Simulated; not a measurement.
# WC (001): what the settings of a slab run do, part 2 of 2

Aim: change the settings of a slab run of WC (001), some on purpose to poor values, and see what happens to convergence, surface energy and work function.

DFT PBE, scalar-relativistic, plane waves, PAW.

## Step 8: Setting: cutoff 200 eV

File input.yaml:

```yaml
crystal:
  lattice:
    - [2.9217716511, 0.0, 0.0]
    - [-1.4608858255, 2.5303284739, 0.0]
    - [0.0, 0.0, 24.9647655907]
  atoms:
    - { symbol: C, position: [0.6666666667, 0.3333333333, 0.3004234097] }
    - { symbol: W, position: [0.0, 0.0, 0.3574452926] }
    - { symbol: C, position: [0.6666666667, 0.3333333333, 0.4144671756] }
    - { symbol: W, position: [0.0, 0.0, 0.4714890585] }
    - { symbol: C, position: [0.6666666667, 0.3333333333, 0.5285109415] }
    - { symbol: W, position: [0.0, 0.0, 0.5855328244] }
    - { symbol: C, position: [0.6666666667, 0.3333333333, 0.6425547074] }
    - { symbol: W, position: [0.0, 0.0, 0.6995765903] }
basis:
  ecutwfc: 200
kpoints:
  mp_grid: { grid: [12, 12, 1] }
hamiltonian:
  xc: pbe
scf:
  occupations: { method: gaussian, width: 0.1 }
output:
  forces: true
  stress: true
  eigenvalues: true
efield:
  axis: 3
  dipole_correction: true
  ramp_width: 0.04
```

Command:

```sh
$ dft run input.yaml --threads 1 --pin off --max-ram 2560MiB --backend cpu --events-out ev --progress --plain --runs-dir out
```

Output (excerpt; [...] marks lines left out):

```text
[...]
SCF converged after 10 iterations
Free energy (F): -42518.712893 eV
[...]
E sigma→0 (E₀):  -42518.705253 eV
Entropy (-TS):   -0.015280 eV (-1.910 meV/atom)
Fermi energy:    6.357130 eV
Dipole field:    D = 0.053702 V/Å  (p = 0.054774 e·Å, saw-weighted, corrected)
Work function:   Φ+ = 4.9876 eV   Φ− = 6.3298 eV
Levels:          The Fermi level and band energies are counted from a zero that moves with the ramp; work functions are not
Vacuum region:   at the solve's end the planar-averaged density reaches 3.67e-5 e/Å³ inside the ramp window [0.9399, 0.0601] (bound 1e-5 e/Å³), and 2.70e-5 e/Å³ on another of its planes
[...]
--- Forces (eV/Å), atoms counted from 1 ---
  atom   1  C      0.00000000     0.00000000     5.23623769
  atom   2  W      0.00000000    -0.00000000    -5.84868537
  atom   3  C     -0.00000000    -0.00000000     1.10229539
  atom   4  W      0.00000000    -0.00000000    -0.41396005
  atom   5  C     -0.00000000    -0.00000000     0.27408668
  atom   6  W      0.00000000    -0.00000000     0.02493353
  atom   7  C      0.00000000    -0.00000000     0.89523136
  atom   8  W      0.00000000    -0.00000000    -1.27039768
[...]
--- Stress (GPa, compression-positive) ---
       -2.981602      -0.000000      -0.000000
       -0.000000      -2.981602      -0.000000
       -0.000000      -0.000000      -9.008225
  P = ⅓ Tr σ = -4.9905 GPa (-49.905 kbar)
--- Band table (eV; the first three rows and the last of 19) ---
[...]
```

Run time: 11 s. Hardware: 1 thread of Intel Xeon at 2.50GHz (Skylake/Cascade Lake), shared host; peak memory 0.34 GiB.

This gives work function 4.99 eV (top face), 6.33 eV (bottom face); dipole along +c 0.055 e·Å per cell.

## Step 9: Changed: vacuum of 7 Å

File input.yaml:

```yaml
crystal:
  lattice:
    - [2.9217716511, 0.0, 0.0]
    - [-1.4608858255, 2.5303284739, 0.0]
    - [0.0, 0.0, 16.9647655907]
  atoms:
    - { symbol: C, position: [0.6666666667, 0.3333333333, 0.2063099535] }
    - { symbol: W, position: [0.0, 0.0, 0.2902213954] }
    - { symbol: C, position: [0.6666666667, 0.3333333333, 0.3741328372] }
    - { symbol: W, position: [0.0, 0.0, 0.4580442791] }
    - { symbol: C, position: [0.6666666667, 0.3333333333, 0.5419557209] }
    - { symbol: W, position: [0.0, 0.0, 0.6258671628] }
    - { symbol: C, position: [0.6666666667, 0.3333333333, 0.7097786046] }
    - { symbol: W, position: [0.0, 0.0, 0.7936900465] }
basis:
  ecutwfc: 420
kpoints:
  mp_grid: { grid: [12, 12, 1] }
hamiltonian:
  xc: pbe
scf:
  occupations: { method: gaussian, width: 0.1 }
output:
  forces: true
  stress: true
  eigenvalues: true
efield:
  axis: 3
  dipole_correction: true
  ramp_width: 0.04
```

Command:

```sh
$ dft run input.yaml --threads 1 --pin off --max-ram 2560MiB --backend cpu --events-out ev --progress --plain --runs-dir out
```

Output (excerpt; [...] marks lines left out):

```text
Warning: RAYON_NUM_THREADS=1 ignored (pool sized by the plan → 1); use --threads N
[...]
Pseudopotentials: kind: paw
Pseudopotential: C, paw, valence charge 4, recommended cutoff 420 eV (normal), C.paw
Pseudopotential: W, paw, valence charge 14, recommended cutoff 420 eV (normal), W.paw
Functional definition: PBE
[...]
Crystal: 8 atoms, lattice volume = 125.421 Å³
Basis set: ecut = 420 eV, 2421 PW (Γ), exchange–correlation on 40×40×240 points (8 copies of the dense FFT grid, shifted against one another)
Bands: 44, of which v1, the nominal top of the filled ones, is band 36 counted from 1 (35 counted from 0)
Symmetry: 6 space group operations
Space group: P3m1 (ITA 156), of the structure as read, at distance tolerance 5.0e-5 Å
k-points: 19 of 144 (time reversal used)
[...]
SCF iter   1: F=—  HF=-42539.012452 eV  |F-HF|=—  |Δ(HF+E_count)|=         —  Δρ=1.80e-2  dr2=3.57e0  ethr=1.77e-3  p=0.107 e·Å  D=1.54e-1 V/Å  ΔV_dip=-2.61 eV  dr2_dipole=4.66e0  V_vac-E_F(+/−)=4.48/7.25 eV  ⟨swp⟩=7.2  Hψ=3876  notcnv=0
[...]
WARN: efield: at this solve's end the planar-averaged density reaches 1.08e-2 e/Å³ inside the ramp window [0.9211, 0.0789] (bound 1e-5 e/Å³); the window's nearer edge stands 2.16 Å from this solve's nearest atom along the axis. Its work functions, free energy, forces, stress, dipole, [...]
Dipole field:    D = 0.091664 V/Å  (p = 0.063535 e·Å, saw-weighted, corrected)
Work function:   Φ+ = 4.6159 eV (in doubt: plateau slope 1.6e0 eV/Å)   Φ− = 6.3433 eV (in doubt: plateau slope 1.3e-1 eV/Å)
Levels:          The Fermi level and band energies are counted from a zero that moves with the ramp; work functions are not
Vacuum region:   at the solve's end the planar-averaged density reaches 1.08e-2 e/Å³ inside the ramp window [0.9211, 0.0789] (bound 1e-5 e/Å³)
[...]
--- Forces (eV/Å), atoms counted from 1 ---
  atom   1  C      0.00000000     0.00000000     4.75377598
  atom   2  W      0.00000000     0.00000000    -5.62114853
  atom   3  C      0.00000000     0.00000000     0.96359735
  atom   4  W      0.00000000     0.00000000    -0.34513477
  atom   5  C      0.00000000     0.00000000     0.23946580
  atom   6  W      0.00000000     0.00000000     0.15755469
  atom   7  C      0.00000000     0.00000000     0.82181445
  atom   8  W      0.00000000     0.00000000    -0.97602369
[...]
--- Stress (GPa, compression-positive) ---
       -4.048176       0.000000      -0.000000
        0.000000      -4.048176      -0.000000
       -0.000000      -0.000000      -8.805544
  P = ⅓ Tr σ = -5.6340 GPa (-56.340 kbar)
--- Band table (eV; the first three rows and the last of 19) ---
[...]
```

Run time: 19 s. Hardware: 1 thread of Intel Xeon at 2.50GHz (Skylake/Cascade Lake), shared host; peak memory 0.39 GiB.

From the log: work function 4.62 eV (top face), 6.34 eV (bottom face); dipole along +c 0.064 e·Å per cell. The log marks the vacuum level as in doubt, so these levels are not sound.

## Step 10: Setting: field of -0.3 V/Å along c

File input.yaml:

```yaml
crystal:
  lattice:
    - [2.9217716511, 0.0, 0.0]
    - [-1.4608858255, 2.5303284739, 0.0]
    - [0.0, 0.0, 24.9647655907]
  atoms:
    - { symbol: C, position: [0.6666666667, 0.3333333333, 0.3004234097] }
    - { symbol: W, position: [0.0, 0.0, 0.3574452926] }
    - { symbol: C, position: [0.6666666667, 0.3333333333, 0.4144671756] }
    - { symbol: W, position: [0.0, 0.0, 0.4714890585] }
    - { symbol: C, position: [0.6666666667, 0.3333333333, 0.5285109415] }
    - { symbol: W, position: [0.0, 0.0, 0.5855328244] }
    - { symbol: C, position: [0.6666666667, 0.3333333333, 0.6425547074] }
    - { symbol: W, position: [0.0, 0.0, 0.6995765903] }
basis:
  ecutwfc: 420
kpoints:
  mp_grid: { grid: [12, 12, 1] }
hamiltonian:
  xc: pbe
scf:
  occupations: { method: gaussian, width: 0.1 }
  max_iter: 65
output:
  forces: true
  stress: true
  eigenvalues: true
efield:
  axis: 3
  dipole_correction: true
  ramp_width: 0.04
  amplitude: -0.3
```

Command:

```sh
$ dft run input.yaml --threads 1 --pin off --max-ram 2560MiB --backend cpu --events-out ev --progress --plain --runs-dir out
```

Output (excerpt; [...] marks lines left out):

```text
Warning: RAYON_NUM_THREADS=1 ignored (pool sized by the plan → 1); use --threads N
[...]
Pseudopotentials: kind: paw
Pseudopotential: C, paw, valence charge 4, recommended cutoff 420 eV (normal), C.paw
Pseudopotential: W, paw, valence charge 14, recommended cutoff 420 eV (normal), W.paw
Functional definition: PBE
[...]
Crystal: 8 atoms, lattice volume = 184.566 Å³
Basis set: ecut = 420 eV, 3563 PW (Γ), exchange–correlation on 40×40×360 points (8 copies of the dense FFT grid, shifted against one another)
Bands: 44, of which v1, the nominal top of the filled ones, is band 36 counted from 1 (35 counted from 0)
Symmetry: 6 space group operations
Space group: P3m1 (ITA 156), of the structure as read, at distance tolerance 5.7e-5 Å
k-points: 19 of 144 (time reversal used)
[...]
Work function:   not extracted (applied field tilts the vacuum); planar V_es + V_field profile in the machine report
Levels:          The Fermi level and band energies are counted from a zero that moves with the ramp; work functions are not
[...]
--- Forces (eV/Å), atoms counted from 1 ---
  atom   1  C      0.00000000    -0.00000000     4.75380872
  atom   2  W     -0.00000000    -0.00000000    -5.62221156
  atom   3  C      0.00000000    -0.00000000     0.95962376
  atom   4  W      0.00000000    -0.00000000    -0.34131665
  atom   5  C      0.00000000    -0.00000000     0.24029132
  atom   6  W      0.00000000    -0.00000000     0.15658909
  atom   7  C      0.00000000     0.00000000     0.82604416
  atom   8  W      0.00000000    -0.00000000    -0.97285373
[...]
--- Stress (GPa, compression-positive) ---
       -2.744739      -0.000000      -0.000000
       -0.000000      -2.744739       0.000000
       -0.000000       0.000000      -5.976524
  P = ⅓ Tr σ = -3.8220 GPa (-38.220 kbar)
--- Band table (eV; the first three rows and the last of 19) ---
[...]
```

Wall time 43 s (1 thread of Intel Xeon at 2.50GHz (Skylake/Cascade Lake), shared host); peak memory 0.44 GiB.

## Step 11: What each setting did

What follows sums up all 2 parts.

| change | outcome | SCF cycles | time | ΔE (meV/atom) | Δγ (J/m²) | Δφ, top face (eV) | largest force (eV/Å) |
| --- | --- | --- | --- | --- | --- | --- | --- |
| base run | converged | 9 | 37 s | 0 | 0 | 0 | 5.622 |
| the slab 3 repeats of the bulk cell thinner | converged | 8 | 5.7 s | +1770.6 | -0.521 | +0.37 | 6.158 |
| vacuum of 5 Å | converged with warnings | 11 | 18 s | +2.7 | +0.024 | -2.85 | 5.612 |
| dipole ramp at c = 0.74 | converged with warnings | 22 | 2.9 min | +348.2 | +3.018 | -20.44 | 11.397 |
| spin: collinear | converged with warnings | 15 | 1.8 min | 0.0 | 0.000 | 0.00 | 5.622 |
| occupations gaussian 0.5 eV | converged | 9 | 27 s | +1.0 | +0.009 | -0.03 | 4.951 |
| the slab 2 repeats of the bulk cell thicker | converged | 10 | 77 s | -223.2 | +0.003 | -0.01 | 5.508 |
| cutoff 200 eV | converged with warnings | 10 | 11 s | +2522.2 |  | +0.07 | 5.849 |
| vacuum of 7 Å | converged with warnings | 9 | 19 s | +0.2 | +0.001 | -0.30 | 5.621 |
| field of -0.3 V/Å along c | converged | 12 | 43 s | -0.8 |  |  | 5.622 |

What this shows: Changes count from the base run, and γ keeps the base's bulk energy; total energies of different functionals are not compared. The surface energy moves most with dipole ramp at c = 0.74 (+3.018 J/m²) and least with spin: collinear (0.000 J/m²). The work function is most disturbed by dipole ramp at c = 0.74 (-20.44 eV). Runs at poor settings converge too, but their values are no properties of the surface.
